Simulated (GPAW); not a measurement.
Runs of GPAW 26.7.0 on ZrTiB4. Symmetry: P6/mmm, No. 191, hexagonal system. Conventional cell: a = 3.097 Å, b = 3.097 Å, c = 6.795 Å, α = 90.00°, β = 90.00°, γ = 120.00°. Zr (site symmetry 6/mmm) is surrounded by 12 B at 2.54 Å. Ti (site symmetry 6/mmm) has 12 B at 2.39 Å as nearest neighbours. Around B (site symmetry 3m) lie 3 B at 1.79 Å. The cell comes from a database or a generator and needn't be the stable form of this composition.

```csv
task,level,potentials or basis,U,k mesh,band path,band points,pressure (GPa),largest force (eV/Å)
band structure,PBEsol+U,"PAW data sets generated in the run's folder for this functional, pw",Ti d U = 2 eV,7 × 7 × 3,"GMKGALHA,LM,KH",100,-4.0,0.12
band structure,PBEsol,"PAW data sets generated in the run's folder for this functional, pw",-,7 × 7 × 3,"GMKGALHA,LM,KH",100,-5.0,0.06
band structure,LDA,"the program's PAW data sets (release 1.2.1) made for this functional, pw",-,7 × 7 × 3,"GMKGALHA,LM,KH",80,-10.6,0.05
band structure,PBEsol+U,"PAW data sets generated in the run's folder for this functional, pw",Ti d U = 8 eV,7 × 7 × 3,"GMKGALHA,LM,KH",100,-0.4,0.31
band structure,PBEsol+U,"PAW data sets generated in the run's folder for this functional, pw",Ti d U = 6 eV,7 × 7 × 3,"GMKGALHA,LM,KH",100,(a),0.25
band structure,PBEsol,"PAW data sets generated in the run's folder for this functional, pw",-,7 × 7 × 3,"GMKGALHA,LM,KH",80,-5.0,0.06
band structure,PBEsol+U,"PAW data sets generated in the run's folder for this functional, pw",Ti d U = 3 eV,7 × 7 × 3,"GMKGALHA,LM,KH",100,-3.5,(c)
band structure,r2SCAN,"GPAW PAW data sets (gpaw-data 1.2.1), pw",-,7 × 7 × 3,"GMKGALHA,LM,KH",80,-0.3,(b)
band structure,PBEsol+U,"PAW data sets generated in the run's folder for this functional, pw",Ti d U = 4 eV,7 × 7 × 3,"GMKGALHA,LM,KH",100,-2.9,0.18
single point,PBEsol,"PAW data sets generated in the run's folder for this functional, pw",-,10 × 10 × 4,-,-,-5.0,0.06
band structure,PBEsol+U,"PAW data sets generated in the run's folder for this functional, pw",Ti d U = 1 eV,7 × 7 × 3,"GMKGALHA,LM,KH",100,-4.5,0.09
```

Alike in all rows: no spin polarisation; cell as given; cutoff (eV) 800; smearing fermi-dirac 0.05 eV.

Estimate the missing entries.

(a) -1.7; (b) 0.03; (c) 0.15.

Caveats: U without spin polarisation on a metal has little footing (some runs); the U is typed as a test and isn't derived for this compound (some runs); the PAW data sets were made with another functional, which shifts forces and pressure a little (some runs).

Not every run made on this cell is shown here.

Wall time of the runs with 6 atoms in the input: PBEsol single point, 88 s; LDA band structure, 2.9 min; PBEsol band structure (2 runs), 3 to 3.2 min each; PBEsol+U band structure (6 runs), 3.2 to 3.3 min each; r2SCAN band structure, 5.6 min. They ran on one thread of various Arm Neoverse and Intel Xeon processors. The times give a sense of scale, and aren't a controlled comparison. The hosts were shared, so the times are rough.
